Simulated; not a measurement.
# Ba: a two-dimensional strain map, part 2 of 2

Aim: for Ba, strain the cell in the xy plane and along z independently.

DFT PBEsol, scalar-relativistic, plane waves, PAW. Earlier steps stand in the parts before.

## Step 18: Point p = 0.000, q = -0.015

File input.yaml:

```yaml
crystal:
  lattice:
    - [3.9177175405, 0.0, 0.0]
    - [0.0, 3.9177175405, 0.0]
    - [0.0, 0.0, 3.8589517774]
  atoms:
    - { symbol: Ba, position: [0.0, 0.0, 0.0] }
basis:
  ecutwfc: 420
kpoints:
  mp_grid: { grid: [12, 12, 12] }
hamiltonian:
  xc: pbesol
scf:
  occupations: { method: gaussian, width: 0.15 }
output:
  forces: true
  stress: true
  eigenvalues: true
```

Output, shortened:

```text
[...]
SCF converged after 7 iterations
Free energy (F): -5862.314818 eV
[...]
E sigma→0 (E₀):  -5862.311392 eV
Entropy (-TS):   -0.006852 eV (-6.852 meV/atom)
Fermi energy:    6.110173 eV
[...]
--- Forces (eV/Å), atoms counted from 1 ---
  atom   1  Ba    -0.00000000     0.00000000     0.00000000
[...]
--- Stress (GPa, compression-positive) ---
       -0.626045       0.000000       0.000000
        0.000000      -0.626045       0.000000
        0.000000       0.000000      -0.177226
  P = ⅓ Tr σ = -0.4764 GPa (-4.764 kbar)
--- Band table (eV; the first three rows and the last of 196) ---
  k-point 0: bands = ["-22.9559", "-7.7421", "-7.7421", "-7.6976", "3.5162", "6.1088", "6.1148", "11.1445", "11.2519"]
[...]
```

Run time: 4 s. Hardware: 1 thread of an x86-64 CPU, shared host; peak memory 0.45 GiB.

## Step 19: Point p = 0.000, q = 0.015

input.yaml, as its differences from that of step 18:

```diff
@@ -4,3 +4,3 @@
     - [0.0, 3.9177175405, 0.0]
-    - [0.0, 0.0, 3.8589517774]
+    - [0.0, 0.0, 3.9764833036]
   atoms:
```

Output, shortened:

```text
[...]
SCF converged after 7 iterations
Free energy (F): -5862.308431 eV
[...]
E sigma→0 (E₀):  -5862.304964 eV
Entropy (-TS):   -0.006934 eV (-6.934 meV/atom)
Fermi energy:    5.882854 eV
[...]
--- Forces (eV/Å), atoms counted from 1 ---
  atom   1  Ba    -0.00000000     0.00000000     0.00000000
[...]
--- Stress (GPa, compression-positive) ---
       -0.525602       0.000000       0.000000
        0.000000      -0.525602       0.000000
        0.000000       0.000000      -0.934336
  P = ⅓ Tr σ = -0.6618 GPa (-6.618 kbar)
--- Band table (eV; the first three rows and the last of 196) ---
  k-point 0: bands = ["-23.2204", "-8.0472", "-8.0073", "-8.0073", "3.2891", "5.8968", "5.9023", "10.8039", "10.8039"]
[...]
```

It took 3.8 s on 1 thread of an x86-64 CPU, shared host; peak memory 0.45 GiB.

## Step 20: At p = 0.015, q = -0.030

input.yaml, as its differences from that of step 19:

```diff
@@ -2,5 +2,5 @@
   lattice:
-    - [3.9177175405, 0.0, 0.0]
-    - [0.0, 3.9177175405, 0.0]
-    - [0.0, 0.0, 3.9764833036]
+    - [3.9764833036, 0.0, 0.0]
+    - [0.0, 3.9764833036, 0.0]
+    - [0.0, 0.0, 3.8001860143]
   atoms:
```

Output, shortened:

```text
[...]
SCF converged after 7 iterations
Free energy (F): -5862.305142 eV
[...]
E sigma→0 (E₀):  -5862.301625 eV
Entropy (-TS):   -0.007035 eV (-7.035 meV/atom)
Fermi energy:    5.991062 eV
[...]
--- Forces (eV/Å), atoms counted from 1 ---
  atom   1  Ba    -0.00000000     0.00000000     0.00000000
[...]
--- Stress (GPa, compression-positive) ---
       -1.025351       0.000000       0.000000
        0.000000      -1.025351       0.000000
        0.000000       0.000000       0.368530
  P = ⅓ Tr σ = -0.5607 GPa (-5.607 kbar)
--- Band table (eV; the first three rows and the last of 196) ---
  k-point 0: bands = ["-23.0878", "-7.9129", "-7.9129", "-7.7794", "3.4085", "5.9915", "6.0127", "10.8234", "11.1497"]
[...]
```

It took 4 s on 1 thread of an x86-64 CPU, shared host; peak memory 0.46 GiB.

## Step 21: p = 0.015, q = 0.000

input.yaml, as its differences from that of step 20:

```diff
@@ -4,3 +4,3 @@
     - [0.0, 3.9764833036, 0.0]
-    - [0.0, 0.0, 3.8001860143]
+    - [0.0, 0.0, 3.9177175405]
   atoms:
```

Output, shortened:

```text
Warning: RAYON_NUM_THREADS=1 ignored (pool sized by the plan → 1); use --threads N
[...]
[... 3 set-up lines as earlier in the session ...]
[...]
Crystal: 1 atoms, lattice volume = 61.949 Å³
Basis set: ecut = 420 eV, 1229 PW (Γ), exchange–correlation on 54×54×54 points (8 copies of the dense FFT grid, shifted against one another)
Bands: 9, of which v1, the nominal top of the filled ones, is band 5 counted from 1 (4 counted from 0)
[... 2 set-up lines as earlier in the session ...]
k-points: 196 of 1728
[...]
SCF iter   1: F=—  HF=-5862.305269 eV  |F-HF|=—  |Δ(HF+E_count)|=         —  Δρ=1.69e-3  dr2=3.62e-3  ethr=1.77e-3  ⟨swp⟩=7.2  Hψ=16518  notcnv=0
[...]
SCF iter   7: F=-5862.304383 eV  HF=-5862.304383 eV  |F-HF|=2.43e-8  |Δ(HF+E_count)|=   2.00e-7  Δρ=6.48e-6  dr2=3.64e-8  ethr=1.00e-9  ⟨swp⟩=6.3  Hψ=10826  notcnv=0
[...]
SCF converged after 7 iterations
Free energy (F): -5862.304383 eV
[...]
E sigma→0 (E₀):  -5862.300833 eV
Entropy (-TS):   -0.007099 eV (-7.099 meV/atom)
Fermi energy:    5.772167 eV
[...]
--- Forces (eV/Å), atoms counted from 1 ---
  atom   1  Ba    -0.00000000     0.00000000     0.00000000
[...]
--- Stress (GPa, compression-positive) ---
       -0.885346       0.000000       0.000000
        0.000000      -0.885346       0.000000
        0.000000       0.000000      -0.471413
  P = ⅓ Tr σ = -0.7474 GPa (-7.474 kbar)
--- Band table (eV; the first three rows and the last of 196) ---
  k-point 0: bands = ["-23.3501", "-8.1768", "-8.1768", "-8.1371", "3.1796", "5.7930", "5.7994", "10.5858", "10.6858"]
[...]
```

Wall time 3.9 s (1 thread of an x86-64 CPU, shared host); peak memory 0.46 GiB.

## Step 22: p = 0.015, q = 0.030

input.yaml, as its differences from that of step 21:

```diff
@@ -4,3 +4,3 @@
     - [0.0, 3.9764833036, 0.0]
-    - [0.0, 0.0, 3.9177175405]
+    - [0.0, 0.0, 4.0352490667]
   atoms:
```

Output, shortened:

```text
[...]
SCF converged after 7 iterations
Free energy (F): -5862.294842 eV
[...]
E sigma→0 (E₀):  -5862.291028 eV
Entropy (-TS):   -0.007629 eV (-7.629 meV/atom)
Fermi energy:    5.557123 eV
[...]
--- Forces (eV/Å), atoms counted from 1 ---
  atom   1  Ba     0.00000000     0.00000000     0.00000000
[...]
--- Stress (GPa, compression-positive) ---
       -0.778301       0.000000       0.000000
        0.000000      -0.778301       0.000000
        0.000000       0.000000      -1.146938
  P = ⅓ Tr σ = -0.9012 GPa (-9.012 kbar)
--- Band table (eV; the first three rows and the last of 196) ---
  k-point 0: bands = ["-23.6038", "-8.4659", "-8.4302", "-8.4302", "2.9682", "5.5918", "5.5975", "10.2630", "10.2630"]
[...]
```

Wall time 3.9 s (1 thread of an x86-64 CPU, shared host); peak memory 0.47 GiB.

## Step 23: At p = 0.030, q = -0.015

input.yaml, as its differences from that of step 22:

```diff
@@ -2,5 +2,5 @@
   lattice:
-    - [3.9764833036, 0.0, 0.0]
-    - [0.0, 3.9764833036, 0.0]
-    - [0.0, 0.0, 4.0352490667]
+    - [4.0352490667, 0.0, 0.0]
+    - [0.0, 4.0352490667, 0.0]
+    - [0.0, 0.0, 3.8589517774]
   atoms:
```

Output, shortened:

```text
[...]
SCF converged after 7 iterations
Free energy (F): -5862.293530 eV
[...]
E sigma→0 (E₀):  -5862.289641 eV
Entropy (-TS):   -0.007777 eV (-7.777 meV/atom)
Fermi energy:    5.658247 eV
[...]
--- Forces (eV/Å), atoms counted from 1 ---
  atom   1  Ba    -0.00000000     0.00000000     0.00000000
[...]
--- Stress (GPa, compression-positive) ---
       -1.238173       0.000000       0.000000
        0.000000      -1.238173       0.000000
        0.000000       0.000000       0.040716
  P = ⅓ Tr σ = -0.8119 GPa (-8.119 kbar)
--- Band table (eV; the first three rows and the last of 196) ---
  k-point 0: bands = ["-23.4756", "-8.3367", "-8.3367", "-8.2178", "3.0793", "5.6807", "5.7035", "10.2844", "10.5882"]
[...]
```

It took 3.9 s on 1 thread of an x86-64 CPU, shared host; peak memory 0.45 GiB.

## Step 24: p = 0.030, q = 0.015

input.yaml, as its differences from that of step 23:

```diff
@@ -4,3 +4,3 @@
     - [0.0, 4.0352490667, 0.0]
-    - [0.0, 0.0, 3.8589517774]
+    - [0.0, 0.0, 3.9764833036]
   atoms:
```

Output, shortened:

```text
Warning: RAYON_NUM_THREADS=1 ignored (pool sized by the plan → 1); use --threads N
[...]
[... 3 set-up lines as earlier in the session ...]
[...]
Crystal: 1 atoms, lattice volume = 64.750 Å³
Basis set: ecut = 420 eV, 1269 PW (Γ), exchange–correlation on 54×54×54 points (8 copies of the dense FFT grid, shifted against one another)
Bands: 9, of which v1, the nominal top of the filled ones, is band 5 counted from 1 (4 counted from 0)
[... 2 set-up lines as earlier in the session ...]
k-points: 196 of 1728
[...]
SCF iter   1: F=—  HF=-5862.290153 eV  |F-HF|=—  |Δ(HF+E_count)|=         —  Δρ=1.61e-3  dr2=3.36e-3  ethr=1.77e-3  ⟨swp⟩=7.1  Hψ=16601  notcnv=0
[...]
SCF iter   7: F=-5862.289310 eV  HF=-5862.289310 eV  |F-HF|=1.09e-8  |Δ(HF+E_count)|=   9.24e-8  Δρ=4.64e-6  dr2=1.74e-8  ethr=1.00e-9  ⟨swp⟩=5.9  Hψ=10437  notcnv=0
[...]
SCF converged after 7 iterations
Free energy (F): -5862.289310 eV
[...]
E sigma→0 (E₀):  -5862.285293 eV
Entropy (-TS):   -0.008034 eV (-8.034 meV/atom)
Fermi energy:    5.451833 eV
[...]
--- Forces (eV/Å), atoms counted from 1 ---
  atom   1  Ba     0.00000000    -0.00000000     0.00000000
[...]
--- Stress (GPa, compression-positive) ---
       -1.094931       0.000000       0.000000
        0.000000      -1.094931       0.000000
        0.000000       0.000000      -0.719989
  P = ⅓ Tr σ = -0.9700 GPa (-9.700 kbar)
--- Band table (eV; the first three rows and the last of 196) ---
  k-point 0: bands = ["-23.7281", "-8.5897", "-8.5897", "-8.5541", "2.8661", "5.4930", "5.4998", "10.0572", "10.1505"]
[...]
```

It took 4 s on 1 thread of an x86-64 CPU, shared host; peak memory 0.47 GiB.

## Step 25: At p = -0.015, q = -0.015

input.yaml, as its differences from that of step 24:

```diff
@@ -2,5 +2,5 @@
   lattice:
-    - [4.0352490667, 0.0, 0.0]
-    - [0.0, 4.0352490667, 0.0]
-    - [0.0, 0.0, 3.9764833036]
+    - [3.8589517774, 0.0, 0.0]
+    - [0.0, 3.8589517774, 0.0]
+    - [0.0, 0.0, 3.8589517774]
   atoms:
```

Output, shortened:

```text
[...]
SCF converged after 7 iterations
Free energy (F): -5862.319795 eV
[...]
E sigma→0 (E₀):  -5862.316304 eV
Entropy (-TS):   -0.006983 eV (-6.983 meV/atom)
Fermi energy:    6.347979 eV
[...]
--- Forces (eV/Å), atoms counted from 1 ---
  atom   1  Ba    -0.00000000    -0.00000000    -0.00000000
[...]
--- Stress (GPa, compression-positive) ---
       -0.272822       0.000000       0.000000
        0.000000      -0.272822       0.000000
        0.000000       0.000000      -0.272822
  P = ⅓ Tr σ = -0.2728 GPa (-2.728 kbar)
--- Band table (eV; the first three rows and the last of 84) ---
  k-point 0: bands = ["-22.6840", "-7.4243", "-7.4243", "-7.4243", "3.7534", "6.3319", "6.3319", "11.6078", "11.6078"]
[...]
```

It took 1.6 s on 1 thread of an x86-64 CPU, shared host; peak memory 0.39 GiB.

## Step 26: Point p = -0.015, q = 0.015

input.yaml, as its differences from that of step 25:

```diff
@@ -4,3 +4,3 @@
     - [0.0, 3.8589517774, 0.0]
-    - [0.0, 0.0, 3.8589517774]
+    - [0.0, 0.0, 3.9764833036]
   atoms:
```

Output, shortened:

```text
Warning: RAYON_NUM_THREADS=1 ignored (pool sized by the plan → 1); use --threads N
[...]
[... 3 set-up lines as earlier in the session ...]
[...]
Crystal: 1 atoms, lattice volume = 59.216 Å³
Basis set: ecut = 420 eV, 1181 PW (Γ), exchange–correlation on 54×54×54 points (8 copies of the dense FFT grid, shifted against one another)
Bands: 9, of which v1, the nominal top of the filled ones, is band 5 counted from 1 (4 counted from 0)
[... 1 set-up line as earlier in the session ...]
Space group: P4/mmm (ITA 123), of the structure as read, at distance tolerance 3.9e-5 Å
k-points: 196 of 1728
[...]
SCF iter   1: F=—  HF=-5862.313337 eV  |F-HF|=—  |Δ(HF+E_count)|=         —  Δρ=1.78e-3  dr2=3.72e-3  ethr=1.77e-3  ⟨swp⟩=7.1  Hψ=16490  notcnv=0
[...]
SCF iter   7: F=-5862.312489 eV  HF=-5862.312489 eV  |F-HF|=5.17e-8  |Δ(HF+E_count)|=   3.10e-7  Δρ=9.41e-6  dr2=7.75e-8  ethr=1.00e-9  ⟨swp⟩=3.5  Hψ=8697  notcnv=0
[...]
SCF converged after 7 iterations
Free energy (F): -5862.312489 eV
[...]
E sigma→0 (E₀):  -5862.309078 eV
Entropy (-TS):   -0.006821 eV (-6.821 meV/atom)
Fermi energy:    6.111341 eV
[...]
--- Forces (eV/Å), atoms counted from 1 ---
  atom   1  Ba     0.00000000    -0.00000000     0.00000000
[...]
--- Stress (GPa, compression-positive) ---
       -0.182399      -0.000000      -0.000000
       -0.000000      -0.182399      -0.000000
       -0.000000      -0.000000      -1.046421
  P = ⅓ Tr σ = -0.4704 GPa (-4.704 kbar)
--- Band table (eV; the first three rows and the last of 196) ---
  k-point 0: bands = ["-22.9552", "-7.7810", "-7.6965", "-7.6965", "3.5189", "6.1058", "6.1158", "11.1542", "11.1542"]
[...]
```

Run time: 3.6 s. Hardware: 1 thread of an x86-64 CPU, shared host; peak memory 0.46 GiB.

## Step 27: Point p = 0.015, q = -0.015

input.yaml, as its differences from that of step 26:

```diff
@@ -2,5 +2,5 @@
   lattice:
-    - [3.8589517774, 0.0, 0.0]
-    - [0.0, 3.8589517774, 0.0]
-    - [0.0, 0.0, 3.9764833036]
+    - [3.9764833036, 0.0, 0.0]
+    - [0.0, 3.9764833036, 0.0]
+    - [0.0, 0.0, 3.8589517774]
   atoms:
```

Output, shortened:

```text
[...]
SCF converged after 7 iterations
Free energy (F): -5862.305979 eV
[...]
E sigma→0 (E₀):  -5862.302466 eV
Entropy (-TS):   -0.007026 eV (-7.026 meV/atom)
Fermi energy:    5.880815 eV
[...]
--- Forces (eV/Å), atoms counted from 1 ---
  atom   1  Ba    -0.00000000    -0.00000000     0.00000000
[...]
--- Stress (GPa, compression-positive) ---
       -0.950159      -0.000000      -0.000000
       -0.000000      -0.950159      -0.000000
       -0.000000      -0.000000      -0.072740
  P = ⅓ Tr σ = -0.6577 GPa (-6.577 kbar)
--- Band table (eV; the first three rows and the last of 196) ---
  k-point 0: bands = ["-23.2199", "-8.0461", "-8.0461", "-7.9621", "3.2918", "5.8918", "5.9054", "10.7038", "10.9123"]
[...]
```

Wall time 5.3 s (1 thread of an x86-64 CPU, shared host); peak memory 0.45 GiB.

## Step 28: Results of the scan

Energy above the undisturbed cell in meV/atom; points alike by symmetry are filled in, and a dash was not computed:

```csv
p \ q,-0.030,-0.015,0.000,0.015,0.030
-0.030,-8.8,-8.0,-4.9,0.3,7.5
-0.015,-7.4,-7.1,-4.5,0.2,6.9
0.000,-1.9,-2.1,0.0,4.3,10.5
0.015,7.5,6.7,8.3,–,17.8
0.030,20.7,19.2,20.1,23.4,28.6
```

Pressure in GPa:

```
 p \ q  -0.030  -0.015  0.000  0.015  0.030
-0.030     0.1     0.0   -0.2   -0.3   -0.3
-0.015    -0.2    -0.3   -0.4   -0.5   -0.6
 0.000    -0.4    -0.5   -0.6   -0.7   -0.7
 0.015    -0.6    -0.7   -0.7      –   -0.9
 0.030    -0.7    -0.8   -0.9   -1.0   -1.0
```

## Step 29: Summary of results

What follows sums up all 2 parts.

```
                         quantity                                     value
                    highest point  28.6 meV/atom at (p, q) = (0.030, 0.030)
lowest point away from the origin         -8.8 meV/atom at (-0.030, -0.030)
```

What this shows: Of the points run, the lowest is (-0.030, -0.030), 8.8 meV/atom below the undisturbed cell, which was taken as given and not relaxed at this level. At |p| = |q| = 0.030, points where p and q have the same sign cost 9.9 meV/atom on average, those of opposite sign 14.1: here the strains of opposite sign cost more.
